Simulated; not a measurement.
# Mg2C: what a guessed cell relaxes into, part 2 of 2

The task: take a trial cell of Mg2C to zero force and stress.

DFT PBE, scalar-relativistic, plane waves, PAW. Earlier steps stand in the parts before.

## Step 5: Spin check on a coarse mesh

input.yaml

```yaml
crystal:
  lattice:
    - [-1.4278189264, 1.4278189264, 5.402377799]
    - [1.4278189264, -1.4278189264, 5.402377799]
    - [1.4278189264, 1.4278189264, -5.402377799]
  atoms:
    - { symbol: Mg, position: [0.3771065433, 0.3771065433, 0.0] }
    - { symbol: Mg, position: [0.6228934567, 0.6228934567, 0.0] }
    - { symbol: C, position: [0.0, 0.0, 0.0], spin: 1.0 }
basis:
  ecutwfc: 420
kpoints:
  mp_grid: { grid: [8, 8, 8] }
hamiltonian:
  xc: pbe
scf:
  occupations: { method: gaussian, width: 0.1 }
  lower_state_search: "off"
output:
  forces: true
  stress: true
  eigenvalues: true
  populations: true
magnetization:
  spin_polarized: true
```

Launch:

```
> dft run input.yaml --threads 1 --pin off --max-ram 2560MiB --backend cpu --events-out ev --progress --plain --runs-dir out
```

The log of the run (excerpt; [...] marks lines left out):

```text
[...]
SCF converged after 20 iterations
Magnetization: 0.0000 μB (12.0000 up, 12.0000 down)
Absolute magnetization: 0.0000 μB (∫|ρ↑−ρ↓|, with the PAW one-centre terms)
Spin contamination: 0.0000 ħ² per cell (⟨S²⟩ above its minimum at these occupations)
Per-site moments (μB) at R_I (Å): [(2.2194524715835447e-7, 0.9968919408761764), (2.219452471721188e-7, 0.9968919408761762), (1.970908557189469e-6, 0.9968919408761762)]
[...]
--- Band table (eV; the first three rows and the last of 118) ---
  k-point 0 ↑: bands = ["-68.0750", "-68.0684", "-34.8693", "-34.8000", "-34.7956", "-34.7956", "-34.7915", "-34.7915", "-4.3878", "3.0109", "3.3048", "8.6771", "8.6771", "13.5878", "14.4956", "16.1597", "17.3730"]
[...]
--- Löwdin populations: 3 sites ---
  site symbol       q [e]    m [muB]
     0     Mg      8.8738     0.0000
     1     Mg      8.8738     0.0000
     2      C      5.7418     0.0000
  spilling = 0.021277 (of n_electrons = 24.000000)
```

It took 7.1 s on 1 thread of Arm Neoverse V2, shared host; peak memory 0.32 GiB.

Per atom:

```
atom  Löwdin electrons
 Mg1              8.87
 Mg2              8.87
  C3              5.74
```

The Löwdin counts miss 0.51 of the 24 electrons, which the atomic orbitals do not span, so they are no charges.

The same cell is solved with trial moments on C. The largest site moment that stays is 0.00 μB and the cell's total 0.00 μB. The workflow keeps spin only above 0.25 μB on a site, so the next run goes without spin.

## Step 6: Full relaxation

The end of the coarse run is made exact in the group found at a tolerance of 0.06 Å and reduced to its primitive cell.

input.yaml

```yaml
crystal:
  lattice:
    - [-1.4278189264, 1.4278189264, 5.402377799]
    - [1.4278189264, -1.4278189264, 5.402377799]
    - [1.4278189264, 1.4278189264, -5.402377799]
  atoms:
    - { symbol: Mg, position: [0.3771065433, 0.3771065433, 0.0] }
    - { symbol: Mg, position: [0.6228934567, 0.6228934567, 0.0] }
    - { symbol: C, position: [0.0, 0.0, 0.0] }
basis:
  ecutwfc: 420
kpoints:
  mp_grid: { grid: [22, 22, 22] }
hamiltonian:
  xc: pbe
scf:
  occupations: { method: gaussian, width: 0.1 }
output:
  forces: true
  stress: true
  eigenvalues: true
relax:
  adjacent_minimum: "off"
  f_tol: 0.01
  max_steps: 80
  cell: { stress_tol: 0.05 }
```

Launch:

```
> dft run input.yaml --threads 1 --pin off --max-ram 2560MiB --backend cpu --events-out ev --progress --plain --runs-dir out
```

The log of the run:

```text
Warning: RAYON_NUM_THREADS=1 ignored (pool sized by the plan → 1); use --threads N
basis.fft_grid_basis auto: the FFT boxes are laid along the combinations [[1, 0, 1], [0, 1, 1], [0, 0, 1]] of the cell's own vectors, 2.856, 2.856 and 5.767 Å long. The dense box has 20×20×40 points. Along the cell's own vectors, as sized, it would have 40×40×40, 4.00 times as many. Of the 16 symmetry operations that the crystal satisfies within crystal.symmetry.tolerance (time reversal apart; of a slab, those that keep its plane) the dense box along the cell's own vectors carries 16, and the one as laid loses 12 of those. basis.fft_grid_basis: typed keeps the cell's own vectors: state it where this run's energies or levels are differenced outside the engine with another run's, or held beside a run that keeps those vectors.
[... 9 set-up lines as earlier in the session ...]
Crystal: 3 atoms, lattice volume = 44.055 Å³
Basis set: ecut = 420 eV, 879 PW (Γ), FFT grids on a1+a3, a2+a3, a3, exchange–correlation on 40×40×80 points (8 copies of the dense FFT grid, shifted against one another)
Bands: 16, of which v1, the nominal top of the filled ones, is band 12 counted from 1 (11 counted from 0)
[... 1 set-up line as earlier in the session ...]
Space group: I4/mmm (ITA 139), of the structure as read, at distance tolerance 3.5e-5 Å
k-points: 834 of 10648
[... 8 set-up lines as earlier in the session ...]
SCF iter   1: F=—  HF=-4096.254389 eV  |F-HF|=—  |Δ(HF+E_count)|=         —  Δρ=5.09e-3  dr2=4.15e-2  ethr=1.77e-3  ⟨swp⟩=5.0  Hψ=62032  notcnv=0
preconditioner: auto → Kerker (q_TF=auto, 2.466 Å⁻¹)  [metal: Δε(μ)=0.008 eV  Ē_g=8.676 eV  σ=0.100 eV  W_gap=0.05  n_scr=12 (ndim 8)  ℏωp=15.8 eV  f_vac=0.000  D(μ)=1.08/eV (n_scr^D=2)]
SCF iter   2: F=—  HF=-4096.248991 eV  |F-HF|=—  |Δ(HF+E_count)|=   5.40e-3  Δρ=1.88e-3  dr2=6.23e-3  ethr=1.73e-4  ⟨swp⟩=1.0  Hψ=20019  notcnv=0
SCF iter   3: F=—  HF=-4096.248179 eV  |F-HF|=—  |Δ(HF+E_count)|=   8.12e-4  Δρ=1.02e-3  dr2=1.51e-3  ethr=2.60e-5  ⟨swp⟩=1.0  Hψ=13304  notcnv=0
SCF iter   4: F=—  HF=-4096.247818 eV  |F-HF|=—  |Δ(HF+E_count)|=   3.61e-4  Δρ=1.79e-4  dr2=1.71e-5  ethr=6.28e-6  ⟨swp⟩=2.0  Hψ=15484  notcnv=0
SCF iter   5: F=—  HF=-4096.247858 eV  |F-HF|=—  |Δ(HF+E_count)|=   4.06e-5  Δρ=7.91e-5  dr2=2.91e-6  ethr=7.11e-8  ⟨swp⟩=2.9  Hψ=26955  notcnv=0
SCF iter   6: F=—  HF=-4096.247858 eV  |F-HF|=—  |Δ(HF+E_count)|=   1.58e-7  Δρ=1.48e-5  dr2=1.04e-7  ethr=1.21e-8  ⟨swp⟩=2.0  Hψ=16190  notcnv=0
SCF iter   7: F=-4096.247858 eV  HF=-4096.247858 eV  |F-HF|=4.12e-10  |Δ(HF+E_count)|=   2.23e-8  Δρ=3.44e-6  dr2=4.56e-9  ethr=4.17e-10  ⟨swp⟩=4.7  Hψ=44537  notcnv=0
SCF 1 converged in 7 iterations: F = -4096.247858 eV  dr2 = 4.56e-9
relax step   1: F+E_penalty+E_count = -4096.24785830 eV  Δ(F+E_penalty+E_count) = +0.000e0 eV  max|allowed force component| = 1.358e-2 eV/Å  Δτ_max = 0.0000 Å  P = -0.079 GPa  Ω = 44.055 Å³  (7 SCF iters, dr2 threshold 1.00e-7 eV, accepted)
Crystal: 3 atoms, lattice volume = 44.211 Å³
[... 2 set-up lines as earlier in the session ...]
iter 1 solved again at ethr=1.54e-6 eV; its pass at ethr=3.10e-3 eV (dr2=3.70e-4 eV) is discarded
SCF iter   1: F=—  HF=-4096.247696 eV  |F-HF|=—  |Δ(HF+E_count)|=         —  Δρ=6.17e-4  dr2=3.58e-4  ethr=1.54e-6  ⟨swp⟩=2.1  Hψ=77088  notcnv=0
preconditioner: auto → Kerker (q_TF=auto, 2.464 Å⁻¹)  [metal: Δε(μ)=0.002 eV  Ē_g=8.620 eV  σ=0.100 eV  W_gap=0.01  n_scr=12 (ndim 8)  ℏωp=15.8 eV  f_vac=0.000  D(μ)=1.12/eV (n_scr^D=2)]
SCF iter   2: F=—  HF=-4096.247651 eV  |F-HF|=—  |Δ(HF+E_count)|=   4.53e-5  Δρ=2.43e-4  dr2=3.37e-5  ethr=1.49e-6  ⟨swp⟩=1.4  Hψ=13730  notcnv=0
SCF iter   3: F=—  HF=-4096.247696 eV  |F-HF|=—  |Δ(HF+E_count)|=   4.51e-5  Δρ=1.01e-4  dr2=5.10e-6  ethr=1.40e-7  ⟨swp⟩=1.0  Hψ=13383  notcnv=0
SCF iter   4: F=—  HF=-4096.247695 eV  |F-HF|=—  |Δ(HF+E_count)|=   1.91e-7  Δρ=2.26e-5  dr2=2.50e-7  ethr=2.12e-8  ⟨swp⟩=1.7  Hψ=14994  notcnv=0
SCF iter   5: F=-4096.247695 eV  HF=-4096.247695 eV  |F-HF|=2.35e-8  |Δ(HF+E_count)|=   3.60e-8  Δρ=7.47e-6  dr2=3.05e-8  ethr=2.87e-10  ⟨swp⟩=5.2  Hψ=55493  notcnv=0
SCF 2 converged in 5 iterations: F = -4096.247695 eV  dr2 = 3.05e-8
relax step   2: F+E_penalty+E_count = -4096.24769538 eV  Δ(F+E_penalty+E_count) = +1.629e-4 eV  max|allowed force component| = 1.567e-2 eV/Å  Δτ_max = 0.0069 Å  P = -0.149 GPa  Ω = 44.211 Å³  energy of the carried Pulay correction = -1.172e-4 eV  (5 SCF iters, dr2 threshold 6.90e-8 eV, rejected (line search))
Crystal: 3 atoms, lattice volume = 44.059 Å³
iter 1 solved again at ethr=4.03e-7 eV; its pass at ethr=3.10e-3 eV (dr2=9.67e-5 eV) is discarded
SCF iter   1: F=—  HF=-4096.247935 eV  |F-HF|=—  |Δ(HF+E_count)|=         —  Δρ=3.05e-4  dr2=9.47e-5  ethr=4.03e-7  ⟨swp⟩=2.1  Hψ=75129  notcnv=0
preconditioner: auto → Kerker (q_TF=auto, 2.466 Å⁻¹)  [metal: Δε(μ)=0.006 eV  Ē_g=8.627 eV  σ=0.100 eV  W_gap=0.04  n_scr=12 (ndim 8)  ℏωp=15.8 eV  f_vac=0.000  D(μ)=1.11/eV (n_scr^D=2)]
SCF iter   2: F=—  HF=-4096.247969 eV  |F-HF|=—  |Δ(HF+E_count)|=   3.41e-5  Δρ=1.38e-4  dr2=1.35e-5  ethr=3.95e-7  ⟨swp⟩=1.1  Hψ=13456  notcnv=0
SCF iter   3: F=—  HF=-4096.247967 eV  |F-HF|=—  |Δ(HF+E_count)|=   1.64e-6  Δρ=5.02e-5  dr2=2.14e-6  ethr=5.63e-8  ⟨swp⟩=1.0  Hψ=13350  notcnv=0
SCF iter   4: F=—  HF=-4096.247967 eV  |F-HF|=—  |Δ(HF+E_count)|=   7.25e-7  Δρ=1.18e-5  dr2=7.09e-8  ethr=8.90e-9  ⟨swp⟩=1.9  Hψ=18484  notcnv=0
SCF iter   5: F=—  HF=-4096.247967 eV  |F-HF|=—  |Δ(HF+E_count)|=   1.46e-8  Δρ=4.61e-6  dr2=9.93e-9  ethr=2.95e-10  ⟨swp⟩=2.1  Hψ=17300  notcnv=0
SCF iter   6: F=—  HF=-4096.247967 eV  |F-HF|=—  |Δ(HF+E_count)|=   1.21e-9  Δρ=1.19e-6  dr2=6.64e-10  ethr=4.14e-11  ⟨swp⟩=2.8  Hψ=23573  notcnv=0
SCF iter   7: F=-4096.247967 eV  HF=-4096.247967 eV  |F-HF|=2.73e-12  |Δ(HF+E_count)|=  7.82e-11  Δρ=2.05e-7  dr2=2.13e-11  ethr=1.00e-12  ⟨swp⟩=4.3  Hψ=62646  notcnv=0
SCF 3 converged in 7 iterations: F = -4096.247967 eV  dr2 = 2.13e-11
relax step   3: F+E_penalty+E_count = -4096.24796661 eV  Δ(F+E_penalty+E_count) = -1.083e-4 eV  max|allowed force component| = 7.651e-7 eV/Å  Δτ_max = 0.0028 Å  P = -0.009 GPa  Ω = 44.059 Å³  energy of the carried Pulay correction = -3.446e-6 eV  (7 SCF iters, accepted)
[... 1 set-up line as earlier in the session ...]
iter 1 solved again at ethr=1.53e-7 eV; its pass at ethr=3.10e-3 eV (dr2=3.68e-5 eV) is discarded
SCF iter   1: F=—  HF=-4096.247929 eV  |F-HF|=—  |Δ(HF+E_count)|=         —  Δρ=5.23e-6  dr2=1.81e-9  ethr=1.53e-7  ⟨swp⟩=3.0  Hψ=93371  notcnv=0
eigensolver tolerance schedule: the retry pair's looser diagonalisation over-reported the residual by 20311.31 of it (diagonalisation noise at an unbounded share of the residual, at the tolerance the schedule requests for it); recorded, not acted on — ethr = c·dr2/N_el stays at c = 1.0e-1
preconditioner: auto → Kerker (q_TF=auto, 2.466 Å⁻¹)  [metal: Δε(μ)=0.009 eV  Ē_g=8.629 eV  σ=0.100 eV  W_gap=0.05  n_scr=12 (ndim 8)  ℏωp=15.8 eV  f_vac=0.000  D(μ)=1.11/eV (n_scr^D=2)]
SCF iter   2: F=—  HF=-4096.247975 eV  |F-HF|=—  |Δ(HF+E_count)|=   4.55e-5  Δρ=2.85e-6  dr2=6.45e-10  ethr=7.55e-12  ⟨swp⟩=3.0  Hψ=31568  notcnv=0
SCF iter   3: F=—  HF=-4096.247975 eV  |F-HF|=—  |Δ(HF+E_count)|=   2.55e-9  Δρ=1.49e-6  dr2=1.20e-10  ethr=2.69e-12  ⟨swp⟩=2.0  Hψ=16567  notcnv=0
SCF iter   4: F=-4096.247975 eV  HF=-4096.247975 eV  |F-HF|=3.64e-12  |Δ(HF+E_count)|=   1.03e-9  Δρ=1.09e-7  dr2=4.57e-12  ethr=1.00e-12  ⟨swp⟩=4.0  Hψ=60686  notcnv=0
SCF 4 converged in 4 iterations: F = -4096.247975 eV  dr2 = 4.57e-12
relax step   4: F+E_penalty+E_count = -4096.24797493 eV  Δ(F+E_penalty+E_count) = -8.319e-6 eV  max|allowed force component| = 2.649e-6 eV/Å  Δτ_max = 0.0000 Å  P = -0.008 GPa  Ω = 44.059 Å³  stress off target by 1.30e-2 GPa  SCF on the basis re-selected at this cell (its energy is not comparable with the rows above)  (4 SCF iters)
basis re-selected at this cell: Δ(F+E_penalty+E_count) = -8.319e-6 eV, ΔP = +0.000 GPa vs the last step (what re-selecting the basis moved, of the pressure what is left beyond the Pulay correction that the steps carried, after the strain that the cell walked since its last selection, with what the two solves' SCF thresholds leave and, on support functions, any second-order correction that the steps lacked; it is no measure of the basis error at this ecutwfc). This SCF's stress stands 1.30e-2 GPa from its target on what of the cell is left free (relax.cell.stress_tol is 5.00e-2 GPa) and its largest allowed force component is 2.65e-6 eV/Å (relax.f_tol is 1.00e-2 eV/Å): within both
SCF converged after 4 iterations
Free energy (F): -4096.247975 eV
Harris-Foulkes:  -4096.247975 eV  (|F-HF|=3.64e-12)
Internal energy: -4096.242402 eV  (E = F + TS)
E sigma→0 (E₀):  -4096.245189 eV
Entropy (-TS):   -0.005572 eV (-1.857 meV/atom)
Fermi energy:    7.598277 eV
--- Per-component energies (eV) ---
  E_band       = -665.932660
  E_kinetic    = 234.712741
  E_local      = -3200.065129  (includes V_loc(G=0)·N_el)
  E_nonlocal   = 218.068964
  E_hartree    = 1137.359822
  E_xc         = -105.301698
  E_vxc        = -133.410507  (∫ρ·V_xc dr)
  E_paw        = -682.264763  (= ΣΔE_a)
  E_vpaw       = -59.958404  (= ΣTr[D̂ρ^β])
  E_aug_tail   = -0.000006  (compensation charges beyond the density's cutoff)
  E_ewald      = -1698.752333
  E_smearing   = -0.005572  (= −TS)
  E_closure    = 0.000000  (closes the sum)
  Σ components = -4096.247975   (vs F -4096.247975, Δ=0.00e0)
--- Forces (eV/Å), atoms counted from 1 ---
  atom   1  Mg    -0.00000000     0.00000000    -0.00000265
  atom   2  Mg    -0.00000000     0.00000000     0.00000265
  atom   3  C      0.00000000     0.00000000     0.00000000
  max |Σ_I F_I| component: 1.39e-17 eV/Å
--- Stress (GPa, compression-positive) ---
       -0.013008       0.000000       0.000000
        0.000000      -0.013008       0.000000
        0.000000       0.000000       0.000923
  P = ⅓ Tr σ = -0.0084 GPa (-0.084 kbar)
--- Band table (eV; the first three rows and the last of 834) ---
  k-point 0: bands = ["-68.0781", "-68.0716", "-34.8726", "-34.8035", "-34.7983", "-34.7983", "-34.7942", "-34.7942", "-4.3990", "2.9951", "3.3035", "8.6832", "8.6832", "13.5478", "14.5217", "16.1624"]
  k-point 1: bands = ["-68.0779", "-68.0714", "-34.8722", "-34.8034", "-34.7995", "-34.7993", "-34.7952", "-34.7952", "-4.3408", "3.0572", "3.3704", "8.4967", "8.5084", "13.5431", "14.7527", "16.3483"]
  k-point 2: bands = ["-68.0773", "-68.0708", "-34.8711", "-34.8032", "-34.8030", "-34.8023", "-34.7982", "-34.7981", "-4.1675", "3.2411", "3.5700", "8.0222", "8.0489", "13.5191", "15.3376", "15.3890"]
  k-point 833: bands = ["-68.0774", "-68.0722", "-34.8631", "-34.8131", "-34.7999", "-34.7999", "-34.7925", "-34.7925", "-4.2865", "1.0632", "7.1279", "8.6759", "8.6759", "9.6121", "14.5769", "15.4568"]
--- Relaxed structure (3 steps of the walk, 2 accepted, 1 SCFs on fresh bases) ---
  F+E_penalty+E_count = -4096.24797493 eV   max|allowed force component| = 2.649e-6 eV/Å   (the final SCF, on the basis selected at the relaxed cell)
  cell:  # Å, volume = 44.0592 Å³
    - [-1.4264157226553822, 1.4264157226553822, 5.413574432956468]
    - [1.4264157226553822, -1.4264157226553822, 5.413574432956468]
    - [1.4264157226553822, 1.4264157226553822, -5.413574432956468]
  atoms:
    - { symbol: Mg, position: [0.37736603580138284, 0.37736603580138284, 2.810128074799514e-36] }
    - { symbol: Mg, position: [0.6226339641986169, 0.6226339641986169, 2.810128074799514e-36] }
    - { symbol: C, position: [-9.586863929966538e-72, -5.620256149599029e-36, -5.620256149599029e-36] }
```

It took 92 s on 1 thread of Arm Neoverse V2, shared host; peak memory 0.74 GiB.

Step by step:

| step | E - E(step 1) (eV/cell) | largest force component (eV/Å) | pressure (GPa) | volume (Å³) |
| --- | --- | --- | --- | --- |
| 1 | 0.0000 | 0.0136 | -0.08 | 44.05 |
| 2 | 0.0002 | 0.0157 | -0.15 | 44.21 |
| 3 | -0.0001 | 0.0000 | -0.01 | 44.06 |
| 4 | -0.0001 | 0.0000 | -0.01 | 44.06 |

Step 1 is the start. Step 4 repeats the geometry before it on a plane-wave basis chosen anew for that cell, so its energy need not be comparable with the rows above. Step 2 was tried and not accepted.

Lengths and angles in the start's conventional setting:

|  | before | after | change |
| --- | --- | --- | --- |
| a (Å) | 2.856 | 2.853 | -0.1 % |
| b (Å) | 2.856 | 2.853 | -0.1 % |
| c (Å) | 10.805 | 10.827 | +0.2 % |
| volume (Å³/atom) | 14.68 | 14.69 | 0.0 % |
| shortest distance (Å) | 2.417 | 2.415 | -0.1 % |
| space group (0.01 Å) | I4/mmm | I4/mmm | same |

Forces and stress were held to the start's 16 operations: a distortion of lower symmetry was not tested.

## Step 7: Changed: dispersion d3bjatm

input.yaml

```yaml
crystal:
  lattice:
    - [-1.4264157227, 1.4264157227, 5.413574433]
    - [1.4264157227, -1.4264157227, 5.413574433]
    - [1.4264157227, 1.4264157227, -5.413574433]
  atoms:
    - { symbol: Mg, position: [0.3773660358, 0.3773660358, 0.0] }
    - { symbol: Mg, position: [0.6226339642, 0.6226339642, 0.0] }
    - { symbol: C, position: [0.0, 0.0, 0.0] }
basis:
  ecutwfc: 420
kpoints:
  mp_grid: { grid: [22, 22, 22] }
hamiltonian:
  xc: pbe
  dispersion: d3bjatm
scf:
  occupations: { method: gaussian, width: 0.1 }
output:
  forces: true
  eigenvalues: true
  stress: true
```

Launch:

```
> dft run input.yaml --threads 1 --pin off --max-ram 2560MiB --backend cpu --events-out ev --progress --plain --runs-dir out
```

The log of the run (excerpt; [...] marks lines left out):

```text
Warning: RAYON_NUM_THREADS=1 ignored (pool sized by the plan → 1); use --threads N
[...]
[... 4 set-up lines as earlier in the session ...]
[...]
Crystal: 3 atoms, lattice volume = 44.059 Å³
[...]
  atom   3  C     -0.00000000     0.00000000     0.00000000
[...]
--- Stress (GPa, compression-positive) ---
       -2.699690      -0.000000       0.000000
       -0.000000      -2.699690       0.000000
        0.000000       0.000000      -2.584959
  P = ⅓ Tr σ = -2.6614 GPa (-26.614 kbar)
--- Band table (eV; the first three rows and the last of 834) ---
  k-point 0: bands = ["-68.0782", "-68.0717", "-34.8727", "-34.8036", "-34.7984", "-34.7984", "-34.7943", "-34.7943", "-4.3990", "2.9951", "3.3035", "8.6832", "8.6832", "13.5479", "14.5217", "16.1624"]
[...]
```

Run time: 19 s. Hardware: 1 thread of Arm Neoverse V2, shared host; peak memory 0.68 GiB.

```
    run     ending                                     energy change  pressure (GPa)  gap (eV)  force (eV/Å)  cycles  time
 step 6  converged                                                 0             0.0      0.00          0.00       -  92 s
variant  converged  -262.3 meV/atom (offset of the dispersion model)            -2.7      0.00          0.00       7  19 s
```

Changing the dispersion term moves the energy by -262.3 meV/atom, and the pressure goes from 0.0 to -2.7 GPa. The dispersion term adds attraction between atoms and pulls the pressure down.

## Step 8: Results

This closing draws on all 2 parts. Changes of volume or cell count from the first structure of part 1.

```
                              quantity                                                                       value
symmetry at the end (tolerance 0.05 Å)                                                space group I4/mmm (No. 139)
                     conventional cell  a = 2.853 Å, b = 2.853 Å, c = 10.827 Å, α = 90.00°, β = 90.00°, γ = 90.00°
                                volume                                                               14.69 Å³/atom
              energy over the elements                                                               +0.77 eV/atom
                       gap on the mesh                                                                none (metal)
```

**Reading.** The space group I4/mmm (No. 139) is kept, and the volume per atom shrinks by 10.2 % from the first guess. With a positive formation energy it can't be a ground state. No finished test with a distortion of lower symmetry is shown, so the end may be a saddle point. Other magnetic orders were not searched.
